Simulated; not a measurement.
# TiTeS (P3m1): equation of state

Aim: energy against volume of TiTeS in PBEsol, for its equilibrium volume and stiffness.

All numbers are computed with an electronic-structure code; they aren't measurements. Logs are shortened: lines on timing, memory, paths and dates and some standing lists are left out, and cuts for length are marked.

### Step 1. Starting point

The structure is trigonal, space group P3m1 (No. 156). The conventional cell has a = 3.604 Å, b = 3.604 Å, c = 6.526 Å, α = 90.00°, β = 90.00°, γ = 120.00°. Te (site symmetry 3m) has 3 Ti at 2.80 Å as nearest neighbours. Ti (site symmetry 3m) is surrounded by 3 S at 2.41 Å. S (site symmetry 3m) is surrounded by 3 Ti at 2.41 Å.

The cell comes from a database or a generator and needn't be the stable form of this composition.

### Step 2. Single point, PBEsol, 22.99 Å³/atom (volume scaled by 0.94)

Contents of input.yaml:

```yaml
crystal:
  lattice:
    - [3.5299397475, 0.0, 0.0]
    - [-1.7649698737, 3.0570174951, 0.0]
    - [0.0, 0.0, 6.3923737699]
  atoms:
    - { symbol: Te, position: [0.0, 0.0, 0.7470097] }
    - { symbol: Ti, position: [0.3333333333, 0.6666666667, 0.03326523] }
    - { symbol: S, position: [0.6666666667, 0.3333333333, 0.21972407] }
hamiltonian:
  xc: pbesol
  pseudopotentials: { kind: paw }
kpoints:
  mp_grid: { grid: [9, 9, 4] }
scf:
  occupations: { method: fermi_dirac, width: 0.05 }
output:
  forces: true
  stress: true
  eigenvalues: true
```

Potentials or basis: built-in PAW.

Started as:

```bash
> dft run input.yaml --threads 2 --pin off --max-ram 5632MiB --backend cpu --events-out ev --progress --plain --runs-dir out
```

What it wrote:

```text
Warning: RAYON_NUM_THREADS=2 ignored (pool sized by the plan → 2); use --threads N
Engine: dft, x86_64-unknown-linux-gnu
Pseudopotentials: kind: paw
Pseudopotential: Te, paw, valence charge 16, recommended cutoff 420 eV (normal), Te.paw
Pseudopotential: Ti, paw, valence charge 12, recommended cutoff 420 eV (normal), Ti.paw
Pseudopotential: S, paw, valence charge 6, recommended cutoff 420 eV (normal), S.paw
Functional definition: PBEsol
  exchange = pbesol_x
  correlation = pbesol_c
Crystal: 3 atoms, lattice volume = 68.981 Å³
Basis set: ecut = 420 eV, 1335 PW (Γ), exchange–correlation on 48×48×90 points (8 copies of the dense FFT grid, shifted against one another)
Bands: 21, of which v1, the nominal top of the filled ones, is band 17 counted from 1 (16 counted from 0)
Symmetry: 6 space group operations
Space group: P3m1 (ITA 156), of the structure as read, at distance tolerance 4.1e-5 Å
k-points: 43 of 324 (time reversal used)
Non-local potential: Te, projectors of the file, l = 0: 2, l = 1: 2, l = 2: 2, l = 3: 2
Non-local potential: Ti, projectors of the file, l = 0: 3, l = 1: 2, l = 2: 3, l = 3: 1
Non-local potential: S, projectors of the file, l = 0: 2, l = 1: 2, l = 2: 2
PAW form: soft (Blöchl's): semilocal exchange-correlation on the pseudo side does not see the compensation charge
PAW frozen core: Te, regenerated for the run's functional, and the local potential with it (the file was generated under x = pbe(κ = 0.804, μ = 0.2195149727645171), c = pbe(β = 0.06672455060314922))
PAW frozen core: Ti, regenerated for the run's functional, and the local potential with it (the file was generated under x = pbe(κ = 0.804, μ = 0.2195149727645171), c = pbe(β = 0.06672455060314922))
PAW frozen core: S, regenerated for the run's functional, and the local potential with it (the file was generated under x = pbe(κ = 0.804, μ = 0.2195149727645171), c = pbe(β = 0.06672455060314922))
PAW one-centre angular grid: Te, 590 points (default); XC on 64 Gauss nodes
PAW one-centre angular grid: Ti, 590 points (default); XC on 64 Gauss nodes
PAW one-centre angular grid: S, 110 points (default); XC on 64 Gauss nodes
Initial density: superposition of atomic densities (neutral atoms: chi_scale 0, normalization atom), corrected by the library's trained network
Initial wavefunctions: pseudopotential atomic-orbital guess
Functional: x = pbesol(κ = 0.804, μ = 0.12345679012345678), c = pbesol(β = 0.046)
SCF iter   1: F=—  HF=-10263.465459 eV  |F-HF|=—  |Δ(HF+E_count)|=         —  Δρ=5.85e-3  dr2=5.61e-2  ethr=1.77e-3  ⟨swp⟩=6.0  Hψ=4423  notcnv=0
preconditioner: auto → LDOS  [metal: Δε(μ)=0.070 eV  Ē_g=6.820 eV  σ=0.050 eV  W_gap=0.33  n_scr=22 (ndim 8)  ℏωp=17.9 eV  f_vac=0.030  D(μ)=0.90/eV (n_scr^D=2)  β→1.0]
SCF iter   2: F=—  HF=-10263.465193 eV  |F-HF|=—  |Δ(HF+E_count)|=   2.66e-4  Δρ=5.86e-3  dr2=6.65e-2  ethr=1.65e-4  ⟨swp⟩=3.0  Hψ=1851  notcnv=0
SCF iter   3: F=—  HF=-10263.454181 eV  |F-HF|=—  |Δ(HF+E_count)|=   1.10e-2  Δρ=2.11e-3  dr2=9.18e-3  ethr=1.65e-4  ⟨swp⟩=2.2  Hψ=1342  notcnv=0
SCF iter   4: F=—  HF=-10263.453031 eV  |F-HF|=—  |Δ(HF+E_count)|=   1.15e-3  Δρ=3.00e-4  dr2=1.46e-4  ethr=2.70e-5  ⟨swp⟩=1.9  Hψ=1029  notcnv=0
SCF iter   5: F=—  HF=-10263.453002 eV  |F-HF|=—  |Δ(HF+E_count)|=   2.81e-5  Δρ=1.04e-4  dr2=1.13e-5  ethr=4.29e-7  ⟨swp⟩=2.0  Hψ=1588  notcnv=0
SCF iter   6: F=—  HF=-10263.453041 eV  |F-HF|=—  |Δ(HF+E_count)|=   3.87e-5  Δρ=2.04e-5  dr2=1.96e-7  ethr=3.31e-8  ⟨swp⟩=2.0  Hψ=1499  notcnv=0
SCF iter   7: F=-10263.453041 eV  HF=-10263.453041 eV  |F-HF|=5.69e-9  |Δ(HF+E_count)|=   8.42e-8  Δρ=5.78e-6  dr2=2.37e-8  ethr=2.94e-10  ⟨swp⟩=6.3  Hψ=3886  notcnv=0
SCF 1 converged in 7 iterations: F = -10263.453041 eV  dr2 = 2.37e-8
SCF converged after 7 iterations
Free energy (F): -10263.453041 eV
Harris-Foulkes:  -10263.453041 eV  (|F-HF|=5.69e-9)
Internal energy: -10263.443954 eV  (E = F + TS)
E sigma→0 (E₀):  -10263.448498 eV
Entropy (-TS):   -0.009087 eV (-3.029 meV/atom)
Fermi energy:    9.352156 eV
--- Per-component energies (eV) ---
  E_band       = -449.225144
  E_kinetic    = 562.575516
  E_local      = -2874.278351  (includes V_loc(G=0)·N_el)
  E_nonlocal   = -270.394428
  E_hartree    = 1501.787289
  E_xc         = -317.943531
  E_vxc        = -315.343410  (∫ρ·V_xc dr)
  E_paw        = -6191.240874  (= ΣΔE_a)
  E_vpaw       = -555.358243  (= ΣTr[D̂ρ^β])
  E_aug_tail   = -0.000059  (compensation charges beyond the density's cutoff)
  E_ewald      = -2674.525665
  E_core_change = 0.576149  (= ΣΔE_core)
  E_smearing   = -0.009087  (= −TS)
  E_closure    = 0.000000  (closes the sum)
  Σ components = -10263.453041   (vs F -10263.453041, Δ=0.00e0)
--- Forces (eV/Å), atoms counted from 1 ---
  atom   1  Te    -0.00000000     0.00000000    -0.59163753
  atom   2  Ti     0.00000000    -0.00000000     0.14486914
  atom   3  S      0.00000000    -0.00000000     0.44673151
  max |Σ_I F_I| component: 3.69e-5 eV/Å
--- Stress (GPa, compression-positive) ---
        1.592654      -0.000000       0.000000
        0.000000       1.592654       0.000000
        0.000000      -0.000000       3.047798
  P = ⅓ Tr σ = 2.0777 GPa (20.777 kbar)
--- Band table (eV; the first three rows and the last of 43) ---
  k-point 0: bands = ["-47.9307", "-27.2315", "-27.2315", "-27.1643", "-27.1643", "-27.1433", "-24.2924", "-24.2924", "-24.2802", "-4.4628", "-2.6196", "3.7904", "6.1161", "6.1161", "8.2836", "9.6095", "9.6095", "10.4461", "10.4461", "10.4805", "13.0477"]
  k-point 1: bands = ["-47.9307", "-27.2315", "-27.2315", "-27.1643", "-27.1643", "-27.1433", "-24.2924", "-24.2924", "-24.2802", "-4.4019", "-2.7505", "4.2357", "6.1219", "6.1219", "7.4814", "9.6054", "9.6054", "10.3934", "10.3934", "10.6322", "13.1465"]
  k-point 2: bands = ["-47.9307", "-27.2315", "-27.2315", "-27.1643", "-27.1643", "-27.1433", "-24.2924", "-24.2924", "-24.2802", "-4.3325", "-2.8865", "4.9288", "6.1279", "6.1279", "6.5262", "9.6014", "9.6014", "10.3431", "10.3431", "10.7177", "13.2453"]
  k-point 42: bands = ["-47.9214", "-27.2220", "-27.2186", "-27.1723", "-27.1705", "-27.1321", "-24.3661", "-24.3602", "-24.2490", "-3.2697", "-0.9471", "4.5703", "4.7446", "4.9791", "5.9125", "6.9850", "7.1353", "10.1807", "10.3568", "10.3949", "11.9799"]
```

Wall time 2.6 s (2 threads of AMD EPYC 7R43 (Zen 3), shared host); peak memory 0.43 GiB.

Results:

```
Free energy            : -10263.4530 eV
Pressure               : 2.1 GPa
Largest force          : 0.592 eV/Å
Band gap on the k mesh : none (metal or under the smearing width)
```

Caveat: this functional lacks dispersion, which binds the layers, so the pressure and a relaxed spacing across them are unreliable; the PAW data sets come from PBE, with cores solved anew for the run's functional, which leaves a small shift of forces and pressure.

### Step 3. Single point, PBEsol, 23.48 Å³/atom (volume scaled by 0.96)

Edit input.yaml of step 2 so:

```diff
@@ -2,5 +2,5 @@
   lattice:
-    - [3.5299397475, 0.0, 0.0]
-    - [-1.7649698737, 3.0570174951, 0.0]
-    - [0.0, 0.0, 6.3923737699]
+    - [3.5547992971, 0.0, 0.0]
+    - [-1.7773996486, 3.0785464967, 0.0]
+    - [0.0, 0.0, 6.4373919698]
   atoms:
```

Potentials or basis: built-in PAW.

Started as:

```bash
> dft run input.yaml --threads 2 --pin off --max-ram 5632MiB --backend cpu --events-out ev --progress --plain --runs-dir out
```

It took 2.9 s on 2 threads of AMD EPYC 7R43 (Zen 3), shared host; peak memory 0.46 GiB.

The run converged. Its results:

* Free energy: -10263.4639 eV
* Pressure: 0.3 GPa
* Largest force: 0.362 eV/Å
* Band gap on the k mesh: none (metal or under the smearing width)

Caveat: this functional lacks dispersion, which binds the layers, so the pressure and a relaxed spacing across them are unreliable; the PAW data sets come from PBE, with cores solved anew for the run's functional, which leaves a small shift of forces and pressure.

### Step 4. Single point, PBEsol, 23.97 Å³/atom (volume scaled by 0.98)

Edit input.yaml of step 3 so:

```diff
@@ -2,5 +2,5 @@
   lattice:
-    - [3.5547992971, 0.0, 0.0]
-    - [-1.7773996486, 3.0785464967, 0.0]
-    - [0.0, 0.0, 6.4373919698]
+    - [3.5793159291, 0.0, 0.0]
+    - [-1.7896579645, 3.0997785228, 0.0]
+    - [0.0, 0.0, 6.4817891794]
   atoms:
```

Started as:

```bash
> dft run input.yaml --threads 2 --pin off --max-ram 5632MiB --backend cpu --events-out ev --progress --plain --runs-dir out
```

Wall time 2.8 s (2 threads of AMD EPYC 7R43 (Zen 3), shared host); peak memory 0.47 GiB.

Results (log left out):

| Property | Result |
| --- | --- |
| Free energy | -10263.4594 eV |
| Pressure | -1.3 GPa |
| Largest force | 0.148 eV/Å |
| Band gap on the k mesh | none (metal or under the smearing width) |

Caveat: this functional lacks dispersion, which binds the layers, so the pressure and a relaxed spacing across them are unreliable; the PAW data sets come from PBE, with cores solved anew for the run's functional, which leaves a small shift of forces and pressure.

### Step 5. Single point, PBEsol, 24.46 Å³/atom

Edit input.yaml of step 4 so:

```diff
@@ -2,5 +2,5 @@
   lattice:
-    - [3.5793159291, 0.0, 0.0]
-    - [-1.7896579645, 3.0997785228, 0.0]
-    - [0.0, 0.0, 6.4817891794]
+    - [3.6035012298, 0.0, 0.0]
+    - [-1.8017506149, 3.1207236076, 0.0]
+    - [0.0, 0.0, 6.5255863808]
   atoms:
@@ -20 +20,5 @@
   eigenvalues: true
+  write_density: true
+  write_potential: true
+  elf: true
+  volumetric_format: npy
```

Started as:

```bash
> dft run input.yaml --threads 2 --pin off --max-ram 5632MiB --backend cpu --events-out ev --progress --plain --runs-dir out
```

It took 4.2 s on 2 threads of AMD EPYC 7R43 (Zen 3), shared host; peak memory 0.47 GiB.

It converged, with:

```
Free energy            : -10263.4413 eV
Pressure               : -2.7 GPa
Largest force          : 0.191 eV/Å
Band gap on the k mesh : none (metal or under the smearing width)
```

Caveat: this functional lacks dispersion, which binds the layers, so the pressure and a relaxed spacing across them are unreliable; the PAW data sets come from PBE, with cores solved anew for the run's functional, which leaves a small shift of forces and pressure.

### Step 6. Single point, PBEsol, 24.95 Å³/atom (volume scaled by 1.02)

Edit input.yaml of step 5 so:

```diff
@@ -2,5 +2,5 @@
   lattice:
-    - [3.6035012298, 0.0, 0.0]
-    - [-1.8017506149, 3.1207236076, 0.0]
-    - [0.0, 0.0, 6.5255863808]
+    - [3.6273661718, 0.0, 0.0]
+    - [-1.8136830859, 3.1413912537, 0.0]
+    - [0.0, 0.0, 6.5688034441]
   atoms:
```

Potentials or basis: built-in PAW.

Started as:

```bash
> dft run input.yaml --threads 2 --pin off --max-ram 5632MiB --backend cpu --events-out ev --progress --plain --runs-dir out
```

Wall time 3.8 s (2 threads of AMD EPYC 7R43 (Zen 3), shared host); peak memory 0.45 GiB.

Results (log left out):

| Quantity | Value |
| --- | --- |
| Free energy | -10263.4108 eV |
| Pressure | -4.0 GPa |
| Largest force | 0.374 eV/Å |
| Band gap on the k mesh | none (metal or under the smearing width) |

Caveat: this functional lacks dispersion, which binds the layers, so the pressure and a relaxed spacing across them are unreliable; the PAW data sets come from PBE, with cores solved anew for the run's functional, which leaves a small shift of forces and pressure.

### Step 7. Single point, PBEsol, 25.44 Å³/atom (volume scaled by 1.04)

Edit input.yaml of step 6 so:

```diff
@@ -2,5 +2,5 @@
   lattice:
-    - [3.6273661718, 0.0, 0.0]
-    - [-1.8136830859, 3.1413912537, 0.0]
-    - [0.0, 0.0, 6.5688034441]
+    - [3.6509211576, 0.0, 0.0]
+    - [-1.8254605788, 3.1617904698, 0.0]
+    - [0.0, 0.0, 6.6114592071]
   atoms:
@@ -20,5 +20 @@
   eigenvalues: true
-  write_density: true
-  write_potential: true
-  elf: true
-  volumetric_format: npy
```

Started as:

```bash
> dft run input.yaml --threads 2 --pin off --max-ram 5632MiB --backend cpu --events-out ev --progress --plain --runs-dir out
```

It took 2.9 s on 2 threads of AMD EPYC 7R43 (Zen 3), shared host; peak memory 0.47 GiB.

The run converged. Its results:

| Quantity | Value |
| --- | --- |
| Free energy | -10263.3691 eV |
| Pressure | -5.1 GPa |
| Largest force | 0.544 eV/Å |
| Band gap on the k mesh | none (metal or under the smearing width) |

Caveat: this functional lacks dispersion, which binds the layers, so the pressure and a relaxed spacing across them are unreliable; the PAW data sets come from PBE, with cores solved anew for the run's functional, which leaves a small shift of forces and pressure.

### Step 8. Single point, PBEsol, 25.93 Å³/atom (volume scaled by 1.06)

Edit input.yaml of step 7 so:

```diff
@@ -2,5 +2,5 @@
   lattice:
-    - [3.6509211576, 0.0, 0.0]
-    - [-1.8254605788, 3.1617904698, 0.0]
-    - [0.0, 0.0, 6.6114592071]
+    - [3.6741760595, 0.0, 0.0]
+    - [-1.8370880298, 3.1819298055, 0.0]
+    - [0.0, 0.0, 6.6535715477]
   atoms:
```

Started as:

```bash
> dft run input.yaml --threads 2 --pin off --max-ram 5632MiB --backend cpu --events-out ev --progress --plain --runs-dir out
```

Wall time 3.4 s (2 threads of AMD EPYC 7R43 (Zen 3), shared host); peak memory 0.47 GiB.

The run converged. Its results:

* Free energy: -10263.3175 eV
* Pressure: -6.1 GPa
* Largest force: 0.703 eV/Å
* Band gap on the k mesh: none (metal or under the smearing width)

Caveat: this functional lacks dispersion, which binds the layers, so the pressure and a relaxed spacing across them are unreliable; the PAW data sets come from PBE, with cores solved anew for the run's functional, which leaves a small shift of forces and pressure.

### Step 9. Equation of state, PBEsol

Potentials or basis: built-in PAW.

This step only gathers the single runs of the series.

Results:

| Quantity | Value |
| --- | --- |
| Equilibrium volume | 23.58 Å³/atom |
| Bulk modulus at fixed shape and positions | 79 GPa |
| Pressure derivative of the bulk modulus | 4.1 |

Energy against volume, from the lowest point:
```
volume (Å³/atom)  energy (meV/atom)
          22.994               3.61
          23.483               0.00
          23.972               1.48
          24.461               7.53
          24.950              17.71
          25.440              31.58
          25.929              48.79
```

Caveat: the cell was scaled at fixed shape and fractional positions, which overstates the stiffness of a crystal with free parameters, most of all of layers and chains; this functional lacks dispersion, which binds the layers, so the pressure and a relaxed spacing across them are unreliable. The run has no spin-orbit coupling, so splittings on Te are missing.
